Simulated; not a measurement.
# An interface of Ag on MoS2

The task, for MoS2: strain Ag to the base's plane, then build the interface, and read its line-up and energy.

Program: an electronic-structure code. Level of theory: DFT PBE+D3(BJ), scalar-relativistic, plane waves, PAW. These are calculated values, not measurements.

3 further runs of the same task are left out: 3 set aside as unsound or not needed.

## Step 1: The starting structure

Symmetry: R3m, No. 160, trigonal system. The conventional cell has a = 3.153 Å, b = 3.153 Å, c = 17.990 Å, α = 90.00°, β = 90.00°, γ = 120.00°. Mo (site symmetry 3m) is surrounded by 6 S at 2.40 Å. S (site symmetry 3m) is surrounded by 3 Mo at 2.40 Å.

Structure file:

```
CELL_PARAMETERS angstrom
1.57647 0.91018 5.99653
-1.57647 0.91018 5.99653
0.00000 -1.82036 5.99653
ATOMIC_POSITIONS crystal
Mo 0.00002 0.00002 0.00002
S 0.75356 0.75356 0.75356
S 0.57972 0.57972 0.57972
```

This cell was relaxed beforehand with the same method: volume 17.21 Å³/atom, gap on the mesh 0.79 eV.

## Step 2: The film's bulk: Ag

Relaxed beforehand at this level: -7591.1347 eV/atom, gap on the mesh none (metal).

```cif
data_structure
_symmetry_space_group_name_H-M 'P 1'
_symmetry_Int_Tables_number 1
_cell_length_a 2.8803
_cell_length_b 2.8803
_cell_length_c 2.8803
_cell_angle_alpha 60.000
_cell_angle_beta 60.000
_cell_angle_gamma 60.000
_cell_volume 16.90
loop_
_atom_site_label
_atom_site_type_symbol
_atom_site_fract_x
_atom_site_fract_y
_atom_site_fract_z
_atom_site_occupancy
Ag1 Ag 0.00000 0.00000 0.00000 1
```


## Step 3: The film's bulk on the base's lattice

The (111) plane of Ag is fitted to the (001) plane of MoS2, a strain of -5.2 % along x and -5.2 % along y; the third vector and the atoms relax.

Input file input.yaml:

```yaml
crystal:
  lattice:
    - [5.4610674349, 0.0, 0.0]
    - [-2.7305337175, 4.7294231304, 0.0]
    - [-1.3652668587, 0.7882371884, 2.5074410483]
  atoms:
    - { symbol: Ag, position: [0.0, 0.5, 0.0] }
    - { symbol: Ag, position: [0.5, 0.5, 0.0] }
    - { symbol: Ag, position: [0.0, 0.0, 0.0] }
    - { symbol: Ag, position: [0.5, 0.0, 0.0] }
basis:
  ecutwfc: 420
kpoints:
  mp_grid: { grid: [9, 9, 14] }
hamiltonian:
  xc: pbe
  dispersion: d3bj
scf:
  occupations: { method: gaussian, width: 0.1 }
output:
  forces: true
  stress: true
  eigenvalues: true
relax:
  adjacent_minimum: "off"
  f_tol: 0.01
  max_steps: 50
  cell: { fix: [a, b, gamma], stress_tol: 0.1 }
```

Launch:

```sh
dft run input.yaml --threads 8 --pin off --max-ram 20480MiB --backend cpu --events-out ev --progress --plain --runs-dir out
```

The log of the run:

```text
Warning: RAYON_NUM_THREADS=8 ignored (pool sized by the plan → 8); use --threads N
Engine: dft, x86_64-unknown-linux-gnu
Pseudopotentials: kind: paw
Pseudopotential: Ag, paw, valence charge 19, recommended cutoff 420 eV (normal), Ag.paw
Functional definition: PBE
  parameter kappa = 0.804
  parameter beta = 0.06672455060314922
  exchange = pbe_x(kappa = kappa, mu = beta*pi^2/3)
  correlation = pbe_c(beta = beta)
Crystal: 4 atoms, lattice volume = 64.761 Å³
Basis set: ecut = 420 eV, 1263 PW (Γ), exchange–correlation on 80×80×40 points (8 copies of the dense FFT grid, shifted against one another)
Bands: 46, of which v1, the nominal top of the filled ones, is band 38 counted from 1 (37 counted from 0)
Symmetry: 16 space group operations
Space group: R-3m (ITA 166), of the structure as read, at distance tolerance 4.0e-5 Å
k-points: 320 of 1134
Non-local potential: Ag, projectors of the file, l = 0: 3, l = 1: 2, l = 2: 2, l = 3: 1
PAW form: soft (Blöchl's): semilocal exchange-correlation on the pseudo side does not see the compensation charge
PAW one-centre angular grid: Ag, 590 points (default); XC on 64 Gauss nodes
Initial density: superposition of atomic densities (neutral atoms: chi_scale 0, normalization atom), corrected by the library's trained network
Initial wavefunctions: pseudopotential atomic-orbital guess
Functional: x = pbe(κ = 0.804, μ = 0.2195149727645171), c = pbe(β = 0.06672455060314922)
SCF iter   1: F=—  HF=-30364.205801 eV  |F-HF|=—  |Δ(HF+E_count)|=         —  Δρ=1.07e-3  dr2=1.89e-4  ethr=1.77e-3  ⟨swp⟩=5.4  Hψ=46391  notcnv=0  defer=293
preconditioner: auto → Kerker (q_TF=auto, 2.802 Å⁻¹)  [metal: Δε(μ)=0.021 eV  Ē_g=11.591 eV  σ=0.100 eV  W_gap=0.12  n_scr=30 (ndim 8)  ℏωp=30.6 eV  f_vac=0.000  D(μ)=1.44/eV (n_scr^D=6)]
SCF iter   2: F=—  HF=-30364.207338 eV  |F-HF|=—  |Δ(HF+E_count)|=   1.54e-3  Δρ=6.04e-4  dr2=6.70e-5  ethr=2.48e-7  ⟨swp⟩=3.0  Hψ=33072  notcnv=0  defer=378
SCF iter   3: F=—  HF=-30364.207525 eV  |F-HF|=—  |Δ(HF+E_count)|=   1.87e-4  Δρ=1.05e-4  dr2=5.08e-6  ethr=8.81e-8  ⟨swp⟩=2.0  Hψ=20854  notcnv=0  defer=378
SCF iter   4: F=—  HF=-30364.207528 eV  |F-HF|=—  |Δ(HF+E_count)|=   2.81e-6  Δρ=2.48e-5  dr2=3.20e-7  ethr=6.69e-9  ⟨swp⟩=2.0  Hψ=20589  notcnv=0  defer=378
iter 5 did not close the SCF: its close was put off for the readings that it lacked (scf_convergence_deferred on its scf_iter line)
SCF iter   5: F=-30364.207528 eV  HF=-30364.207528 eV  |F-HF|=4.07e-9  |Δ(HF+E_count)|=   8.61e-8  Δρ=4.86e-6  dr2=9.26e-9  ethr=4.21e-10  ⟨swp⟩=2.1  Hψ=20421  notcnv=0  defer=378
SCF iter   6: F=-30364.207528 eV  HF=-30364.207528 eV  |F-HF|=8.37e-11  |Δ(HF+E_count)|=   5.38e-9  Δρ=9.58e-7  dr2=4.10e-10  ethr=1.22e-11  ⟨swp⟩=6.3  Hψ=55117  notcnv=0
SCF 1 converged in 6 iterations: F = -30364.207528 eV  dr2 = 4.10e-10
relax step   1: F+E_penalty+E_count = -30364.20752776 eV  Δ(F+E_penalty+E_count) = +0.000e0 eV  max|allowed force component| = 1.026e-28 eV/Å  Δτ_max = 0.0000 Å  P = +7.687 GPa  Ω = 64.761 Å³  fix = [a, b, gamma]  reactions: a +13.719, b +13.719 GPa; gamma -7.976 GPa/rad  (6 SCF iters, dr2 threshold 1.00e-7 eV, accepted)
Crystal: 4 atoms, lattice volume = 62.131 Å³
Basis set: ecut = 420 eV, 1195 PW (Γ), exchange–correlation on 80×80×40 points (8 copies of the dense FFT grid, shifted against one another)
Initial density: handed on by an earlier stage of this run
Initial wavefunctions: those handed on with the density
iter 1 solved again at ethr=1.49e-5 eV; its pass at ethr=3.10e-3 eV (dr2=1.13e-2 eV) is discarded
SCF iter   1: F=—  HF=-30364.220932 eV  |F-HF|=—  |Δ(HF+E_count)|=         —  Δρ=4.25e-3  dr2=1.13e-2  ethr=1.49e-5  ⟨swp⟩=2.0  Hψ=66493  notcnv=0
preconditioner: auto → Kerker (q_TF=auto, 2.821 Å⁻¹)  [metal: Δε(μ)=0.010 eV  Ē_g=11.924 eV  σ=0.100 eV  W_gap=0.06  n_scr=30 (ndim 8)  ℏωp=31.2 eV  f_vac=0.000  D(μ)=1.22/eV (n_scr^D=6)]
SCF iter   2: F=—  HF=-30364.218354 eV  |F-HF|=—  |Δ(HF+E_count)|=   2.58e-3  Δρ=1.97e-3  dr2=1.98e-3  ethr=1.49e-5  ⟨swp⟩=2.5  Hψ=20894  notcnv=0
SCF iter   3: F=—  HF=-30364.218018 eV  |F-HF|=—  |Δ(HF+E_count)|=   3.36e-4  Δρ=7.57e-4  dr2=2.49e-4  ethr=2.60e-6  ⟨swp⟩=1.7  Hψ=17701  notcnv=0
SCF iter   4: F=—  HF=-30364.218040 eV  |F-HF|=—  |Δ(HF+E_count)|=   2.17e-5  Δρ=1.43e-4  dr2=8.66e-6  ethr=3.27e-7  ⟨swp⟩=2.7  Hψ=25806  notcnv=0
SCF iter   5: F=—  HF=-30364.218041 eV  |F-HF|=—  |Δ(HF+E_count)|=   1.35e-6  Δρ=3.78e-5  dr2=7.54e-7  ethr=1.14e-8  ⟨swp⟩=2.2  Hψ=23220  notcnv=0
SCF iter   6: F=-30364.218041 eV  HF=-30364.218041 eV  |F-HF|=5.01e-9  |Δ(HF+E_count)|=   5.71e-8  Δρ=6.92e-6  dr2=2.52e-8  ethr=5.26e-10  ⟨swp⟩=4.9  Hψ=49727  notcnv=0
SCF 2 converged in 6 iterations: F = -30364.218041 eV  dr2 = 2.52e-8
relax step   2: F+E_penalty+E_count = -30364.21804097 eV  Δ(F+E_penalty+E_count) = -1.051e-2 eV  max|allowed force component| = 5.561e-29 eV/Å  Δτ_max = 0.0000 Å  P = +12.936 GPa  Ω = 62.131 Å³  energy of the carried Pulay correction = +1.220e-3 eV  fix = [a, b, gamma]  reactions: a +17.505, b +17.505 GPa; gamma -10.045 GPa/rad  (6 SCF iters, dr2 threshold 4.00e-7 eV, accepted)
Crystal: 4 atoms, lattice volume = 63.352 Å³
Basis set: ecut = 420 eV, 1235 PW (Γ), exchange–correlation on 80×80×40 points (8 copies of the dense FFT grid, shifted against one another)
iter 1 solved again at ethr=3.13e-6 eV; its pass at ethr=3.10e-3 eV (dr2=2.38e-3 eV) is discarded
SCF iter   1: F=—  HF=-30364.230571 eV  |F-HF|=—  |Δ(HF+E_count)|=         —  Δρ=1.97e-3  dr2=2.49e-3  ethr=3.13e-6  ⟨swp⟩=1.9  Hψ=68793  notcnv=0
preconditioner: auto → Kerker (q_TF=auto, 2.812 Å⁻¹)  [metal: Δε(μ)=0.027 eV  Ē_g=11.798 eV  σ=0.100 eV  W_gap=0.15  n_scr=30 (ndim 8)  ℏωp=30.9 eV  f_vac=0.000  D(μ)=1.32/eV (n_scr^D=6)]
SCF iter   2: F=—  HF=-30364.230011 eV  |F-HF|=—  |Δ(HF+E_count)|=   5.60e-4  Δρ=9.25e-4  dr2=4.44e-4  ethr=3.13e-6  ⟨swp⟩=2.5  Hψ=20770  notcnv=0
SCF iter   3: F=—  HF=-30364.229945 eV  |F-HF|=—  |Δ(HF+E_count)|=   6.58e-5  Δρ=3.57e-4  dr2=5.60e-5  ethr=5.84e-7  ⟨swp⟩=1.5  Hψ=17239  notcnv=0
SCF iter   4: F=—  HF=-30364.229934 eV  |F-HF|=—  |Δ(HF+E_count)|=   1.12e-5  Δρ=6.55e-5  dr2=1.88e-6  ethr=7.37e-8  ⟨swp⟩=2.9  Hψ=27260  notcnv=0
SCF iter   5: F=-30364.229934 eV  HF=-30364.229934 eV  |F-HF|=6.78e-8  |Δ(HF+E_count)|=   3.80e-7  Δρ=1.75e-5  dr2=1.72e-7  ethr=5.26e-10  ⟨swp⟩=5.1  Hψ=56664  notcnv=0
SCF 3 converged in 5 iterations: F = -30364.229934 eV  dr2 = 1.72e-7
relax step   3: F+E_penalty+E_count = -30364.22993415 eV  Δ(F+E_penalty+E_count) = -1.189e-2 eV  max|allowed force component| = 2.682e-29 eV/Å  Δτ_max = 0.0000 Å  P = +10.239 GPa  Ω = 63.352 Å³  energy of the carried Pulay correction = +6.470e-4 eV  fix = [a, b, gamma]  reactions: a +15.570, b +15.570 GPa; gamma -8.995 GPa/rad  (5 SCF iters, dr2 threshold 4.00e-7 eV, accepted)
Crystal: 4 atoms, lattice volume = 63.229 Å³
iter 1 solved again at ethr=4.33e-8 eV; its pass at ethr=3.10e-3 eV (dr2=3.29e-5 eV) is discarded
SCF iter   1: F=—  HF=-30364.230180 eV  |F-HF|=—  |Δ(HF+E_count)|=         —  Δρ=1.93e-4  dr2=2.32e-5  ethr=4.33e-8  ⟨swp⟩=2.1  Hψ=58064  notcnv=0
preconditioner: auto → Kerker (q_TF=auto, 2.813 Å⁻¹)  [metal: Δε(μ)=0.020 eV  Ē_g=11.800 eV  σ=0.100 eV  W_gap=0.11  n_scr=30 (ndim 8)  ℏωp=31.0 eV  f_vac=0.000  D(μ)=1.31/eV (n_scr^D=6)]
SCF iter   2: F=—  HF=-30364.230175 eV  |F-HF|=—  |Δ(HF+E_count)|=   5.55e-6  Δρ=9.25e-5  dr2=4.07e-6  ethr=3.05e-8  ⟨swp⟩=2.3  Hψ=20196  notcnv=0
SCF iter   3: F=—  HF=-30364.230174 eV  |F-HF|=—  |Δ(HF+E_count)|=   6.28e-7  Δρ=3.47e-5  dr2=5.41e-7  ethr=5.36e-9  ⟨swp⟩=1.1  Hψ=14797  notcnv=0
SCF iter   4: F=-30364.230174 eV  HF=-30364.230174 eV  |F-HF|=6.37e-10  |Δ(HF+E_count)|=   4.07e-8  Δρ=7.06e-6  dr2=1.89e-8  ethr=5.26e-10  ⟨swp⟩=3.8  Hψ=44779  notcnv=0
SCF 4 converged in 4 iterations: F = -30364.230174 eV  dr2 = 1.89e-8
relax step   4: F+E_penalty+E_count = -30364.23017430 eV  Δ(F+E_penalty+E_count) = -2.401e-4 eV  max|allowed force component| = 4.418e-29 eV/Å  Δτ_max = 0.0000 Å  P = +10.487 GPa  Ω = 63.229 Å³  energy of the carried Pulay correction = +7.039e-4 eV  fix = [a, b, gamma]  reactions: a +15.749, b +15.749 GPa; gamma -9.105 GPa/rad  (4 SCF iters, dr2 threshold 4.00e-7 eV, accepted)
Initial wavefunctions: pseudopotential atomic-orbital guess (no wavefunctions were taken with the density)
iter 1 solved again at ethr=4.34e-9 eV; its pass at ethr=3.10e-3 eV (dr2=3.30e-6 eV) is discarded
SCF iter   1: F=—  HF=-30364.229401 eV  |F-HF|=—  |Δ(HF+E_count)|=         —  Δρ=8.96e-5  dr2=9.20e-7  ethr=4.34e-9  ⟨swp⟩=3.4  Hψ=85642  notcnv=0
preconditioner: auto → Kerker (q_TF=auto, 2.813 Å⁻¹)  [metal: Δε(μ)=0.021 eV  Ē_g=11.801 eV  σ=0.100 eV  W_gap=0.11  n_scr=30 (ndim 8)  ℏωp=31.0 eV  f_vac=0.000  D(μ)=1.31/eV (n_scr^D=6)]
SCF iter   2: F=—  HF=-30364.229401 eV  |F-HF|=—  |Δ(HF+E_count)|=   7.04e-9  Δρ=4.42e-5  dr2=2.15e-7  ethr=1.21e-9  ⟨swp⟩=2.6  Hψ=27379  notcnv=0
SCF iter   3: F=—  HF=-30364.229402 eV  |F-HF|=—  |Δ(HF+E_count)|=   2.22e-7  Δρ=1.17e-5  dr2=1.89e-8  ethr=2.83e-10  ⟨swp⟩=2.5  Hψ=24204  notcnv=0
SCF iter   4: F=—  HF=-30364.229402 eV  |F-HF|=—  |Δ(HF+E_count)|=   1.69e-8  Δρ=1.03e-6  dr2=4.51e-10  ethr=2.49e-11  ⟨swp⟩=2.0  Hψ=21289  notcnv=0
SCF iter   5: F=-30364.229402 eV  HF=-30364.229402 eV  |F-HF|=1.09e-11  |Δ(HF+E_count)|=  1.64e-10  Δρ=2.15e-7  dr2=3.07e-11  ethr=1.00e-12  ⟨swp⟩=4.4  Hψ=46561  notcnv=0
SCF 5 converged in 5 iterations: F = -30364.229402 eV  dr2 = 3.07e-11
relax step   5: F+E_penalty+E_count = -30364.22940157 eV  Δ(F+E_penalty+E_count) = +7.727e-4 eV  max|allowed force component| = 8.835e-29 eV/Å  Δτ_max = 0.0000 Å  P = +10.494 GPa  Ω = 63.229 Å³  fix = [a, b, gamma]  reactions: a +15.755, b +15.755 GPa; gamma -9.108 GPa/rad  stress off target by 3.83e-2 GPa on what of the cell is left free  SCF on the basis re-selected at this cell (its energy is not comparable with the rows above)  (5 SCF iters)
basis re-selected at this cell: Δ(F+E_penalty+E_count) = +7.727e-4 eV, ΔP = +0.007 GPa vs the last step (what re-selecting the basis moved, of the pressure what is left beyond the Pulay correction that the steps carried, after the strain that the cell walked since its last selection, with what the two solves' SCF thresholds leave and, on support functions, any second-order correction that the steps lacked; it is no measure of the basis error at this ecutwfc). This SCF's stress stands 3.83e-2 GPa from its target on what of the cell is left free (relax.cell.stress_tol is 1.00e-1 GPa) and its largest allowed force component is 8.84e-29 eV/Å (relax.f_tol is 1.00e-2 eV/Å): within both
SCF converged after 5 iterations
Free energy (F): -30364.229402 eV
Harris-Foulkes:  -30364.229402 eV  (|F-HF|=1.09e-11)
Internal energy: -30364.222856 eV  (E = F + TS)
E sigma→0 (E₀):  -30364.226129 eV
Entropy (-TS):   -0.006545 eV (-1.636 meV/atom)
Fermi energy:    19.209106 eV
--- Per-component energies (eV) ---
  E_band       = -818.602181
  E_kinetic    = 2115.889512
  E_local      = -8330.076110  (includes V_loc(G=0)·N_el)
  E_nonlocal   = 318.374986
  E_hartree    = 3833.021567
  E_xc         = -743.261320
  E_vxc        = -944.874323  (∫ρ·V_xc dr)
  E_paw        = -15606.876624  (= ΣΔE_a)
  E_vpaw       = -1643.960810  (= ΣTr[D̂ρ^β])
  E_aug_tail   = 0.001235  (compensation charges beyond the density's cutoff)
  E_ewald      = -11948.745705
  E_disp       = -2.550396  (pairwise vdW)
  E_smearing   = -0.006545  (= −TS)
  E_closure    = 0.000000  (closes the sum)
  Σ components = -30364.229402   (vs F -30364.229402, Δ=0.00e0)
--- Forces (eV/Å), atoms counted from 1 ---
  atom   1  Ag     0.00000000    -0.00000000    -0.00000000
  atom   2  Ag     0.00000000     0.00000000     0.00000000
  atom   3  Ag     0.00000000     0.00000000    -0.00000000
  atom   4  Ag     0.00000000    -0.00000000     0.00000000
  max |Σ_I F_I| component: 1.67e-28 eV/Å
--- Stress (GPa, compression-positive) ---
       15.749449       0.009295      -0.022631
        0.009295      15.760182       0.013066
       -0.022631       0.013066      -0.026133
  P = ⅓ Tr σ = 10.4945 GPa (104.945 kbar)
--- Band table (eV; the first three rows and the last of 320) ---
  k-point 0: bands = ["-73.0326", "-73.0014", "-73.0014", "-72.9964", "-36.6486", "-36.6486", "-36.6315", "-36.4684", "-36.4654", "-36.4385", "-36.4385", "-36.4162", "-36.4162", "-36.3982", "-36.3852", "-36.3849", "10.7990", "12.1259", "12.2446", "12.2446", "12.3763", "13.6307", "13.6394", "13.6394", "14.1909", "14.1913", "14.4248", "14.4248", "15.3467", "15.3496", "15.9523", "15.9523", "16.0360", "16.3802", "16.4338", "16.4338", "16.5284", "18.8155", "18.8155", "20.7297", "23.7070", "23.7070", "26.5887", "29.1154", "31.4069", "33.9767"]
  k-point 1: bands = ["-73.0319", "-73.0012", "-73.0012", "-72.9966", "-36.6465", "-36.6465", "-36.6306", "-36.4670", "-36.4647", "-36.4400", "-36.4400", "-36.4199", "-36.4199", "-36.4063", "-36.3861", "-36.3858", "10.9398", "12.1748", "12.3108", "12.3108", "12.4613", "13.6164", "13.6164", "13.6199", "14.2056", "14.2059", "14.4941", "14.4941", "15.3559", "15.3586", "15.6366", "15.6366", "15.9450", "16.1392", "16.4375", "16.4375", "16.5200", "19.1452", "19.1452", "20.7625", "23.8333", "23.8333", "26.9260", "28.5966", "31.6596", "33.6997"]
  k-point 2: bands = ["-73.0297", "-73.0005", "-73.0005", "-72.9973", "-36.6411", "-36.6411", "-36.6293", "-36.4629", "-36.4617", "-36.4441", "-36.4441", "-36.4299", "-36.4299", "-36.4287", "-36.3886", "-36.3883", "11.3262", "12.2952", "12.4521", "12.4521", "12.7196", "13.5740", "13.5740", "13.6296", "14.2321", "14.2324", "14.6932", "14.6932", "15.0367", "15.0367", "15.3996", "15.4016", "15.5676", "15.6949", "16.4481", "16.4481", "16.5023", "19.7855", "19.7855", "20.7803", "24.2475", "24.2475", "27.2885", "28.0369", "32.3819", "32.5110"]
  k-point 319: bands = ["-73.0195", "-73.0090", "-73.0012", "-73.0012", "-36.5979", "-36.5979", "-36.5383", "-36.4890", "-36.4890", "-36.4859", "-36.4559", "-36.4387", "-36.4196", "-36.4196", "-36.4145", "-36.4105", "12.2795", "12.6524", "12.9796", "13.1443", "13.1443", "13.4972", "14.0075", "14.0075", "14.1555", "14.1555", "14.4512", "14.5681", "14.5681", "14.8493", "14.8743", "15.0767", "15.4518", "15.5088", "15.5150", "15.5150", "15.9144", "16.6205", "19.1863", "19.1863", "27.3556", "27.3556", "30.0961", "31.6330", "31.6330", "33.2381"]
--- Relaxed structure (4 steps of the walk, 4 accepted, 1 SCFs on fresh bases) ---
  F+E_penalty+E_count = -30364.22940157 eV   max|allowed force component| = 8.835e-29 eV/Å   (the final SCF, on the basis selected at the relaxed cell)
  cell:  # Å, volume = 63.2290 Å³
    - [5.4610672655323675, 9.779721763305978e-8, -0.0013601385505025247]
    - [-2.730533548121304, 4.729423032596397, 0.0013601385323529177]
    - [-1.365891307849304, 0.7885977142703353, 2.4485637599440495]
  atoms:
    - { symbol: Ag, position: [-2.6095391039010485e-17, 0.49999999999999994, 0.0] }
    - { symbol: Ag, position: [0.49999999999999994, 0.5, 2.215008734658012e-21] }
    - { symbol: Ag, position: [-9.695715372570433e-35, 5.505742458140577e-35, -3.921438213842961e-34] }
    - { symbol: Ag, position: [0.49999999999999994, 6.776263578034403e-21, -5.421010862427522e-20] }
```

It took 17 s on 8 threads of Intel Xeon 6975P-C (Granite Rapids), shared host; peak memory 1 GiB.

The steps of the relaxation:

| step | E - E(step 1) (eV/cell) | largest force component (eV/Å) | pressure (GPa) | volume (Å³) |
| --- | --- | --- | --- | --- |
| 1 | 0.0000 | 0.0000 | 7.69 | 64.76 |
| 2 | -0.0105 | 0.0000 | 12.94 | 62.13 |
| 3 | -0.0224 | 0.0000 | 10.24 | 63.35 |
| 4 | -0.0226 | 0.0000 | 10.49 | 63.23 |
| 5 | -0.0219 | 0.0000 | 10.49 | 63.23 |

Step 1 is the start. Step 5 repeats the geometry before it on a plane-wave basis chosen anew for that cell, so its energy need not be comparable with the rows above.

|  | before | after | change |
| --- | --- | --- | --- |
| a (Å) | 5.461 | 5.461 | 0.0 % |
| b (Å) | 5.461 | 5.461 | 0.0 % |
| c (Å) | 2.962 | 2.913 | -1.7 % |
| α (°) | 62.55 | 62.02 | -0.9 % |
| β (°) | 117.45 | 117.98 | +0.5 % |
| volume (Å³/atom) | 16.19 | 15.81 | -2.4 % |
| shortest distance (Å) | 2.731 | 2.731 | 0.0 % |
| space group (0.01 Å) | R-3m | R-3m | same |

The pressure that remains comes from the held plane.

## Step 4: Single point of the strained film

Changes to input.yaml since step 3:

```diff
@@ -2,5 +2,5 @@
   lattice:
-    - [5.4610674349, 0.0, 0.0]
-    - [-2.7305337175, 4.7294231304, 0.0]
-    - [-1.3652668587, 0.7882371884, 2.5074410483]
+    - [5.4610672655, 9.78e-08, -0.0013601386]
+    - [-2.7305335481, 4.7294230326, 0.0013601385]
+    - [-1.3658913078, 0.7885977143, 2.4485637599]
   atoms:
@@ -23,6 +23 @@
   eigenvalues: true
-relax:
-  adjacent_minimum: "off"
-  f_tol: 0.01
-  max_steps: 50
-  cell: { fix: [a, b, gamma], stress_tol: 0.1 }
```

Launch:

```sh
dft run input.yaml --threads 8 --pin off --max-ram 20480MiB --backend cpu --events-out ev --progress --plain --runs-dir out
```

The log of the run, cut to the lines that bear on the results:

```text
Warning: RAYON_NUM_THREADS=8 ignored (pool sized by the plan → 8); use --threads N
[...]
[... 3 set-up lines as earlier in the session ...]
[...]
Crystal: 4 atoms, lattice volume = 63.229 Å³
Basis set: ecut = 420 eV, 1235 PW (Γ), exchange–correlation on 80×80×40 points (8 copies of the dense FFT grid, shifted against one another)
[...]
--- Forces (eV/Å), atoms counted from 1 ---
  atom   1  Ag    -0.00000000     0.00000000    -0.00000000
  atom   2  Ag     0.00000000     0.00000000     0.00000000
  atom   3  Ag    -0.00000000    -0.00000000    -0.00000000
  atom   4  Ag    -0.00000000    -0.00000000     0.00000000
[...]
--- Stress (GPa, compression-positive) ---
       15.749426       0.009295      -0.022631
        0.009295      15.760160       0.013066
       -0.022631       0.013066      -0.026135
  P = ⅓ Tr σ = 10.4945 GPa (104.945 kbar)
--- Band table (eV; the first three rows and the last of 320) ---
[...]
```

Run time: 3.2 s. Hardware: 8 threads of Intel Xeon 6975P-C (Granite Rapids), shared host; peak memory 0.94 GiB.

## Step 5: Building the stack

12 atoms of Ag (111) lie on 18 atoms of MoS2 (001), repeated as a superlattice. The planes that meet are S and Ag at one interface, S and Ag at the other. The film is shifted by (0, 0) of the plane's vectors.

The stack as built. Its planes from the bottom up:

```tsv
plane	atoms per cell	height over the lowest (Å)
1	S3	0.00
2	Mo3	1.56
3	S3	3.13
4	S3	6.00
5	Mo3	7.56
6	S3	9.12
7	Ag4	11.70
8	Ag4	14.15
9	Ag4	16.60
```

(Continued in part 2 of 3.)
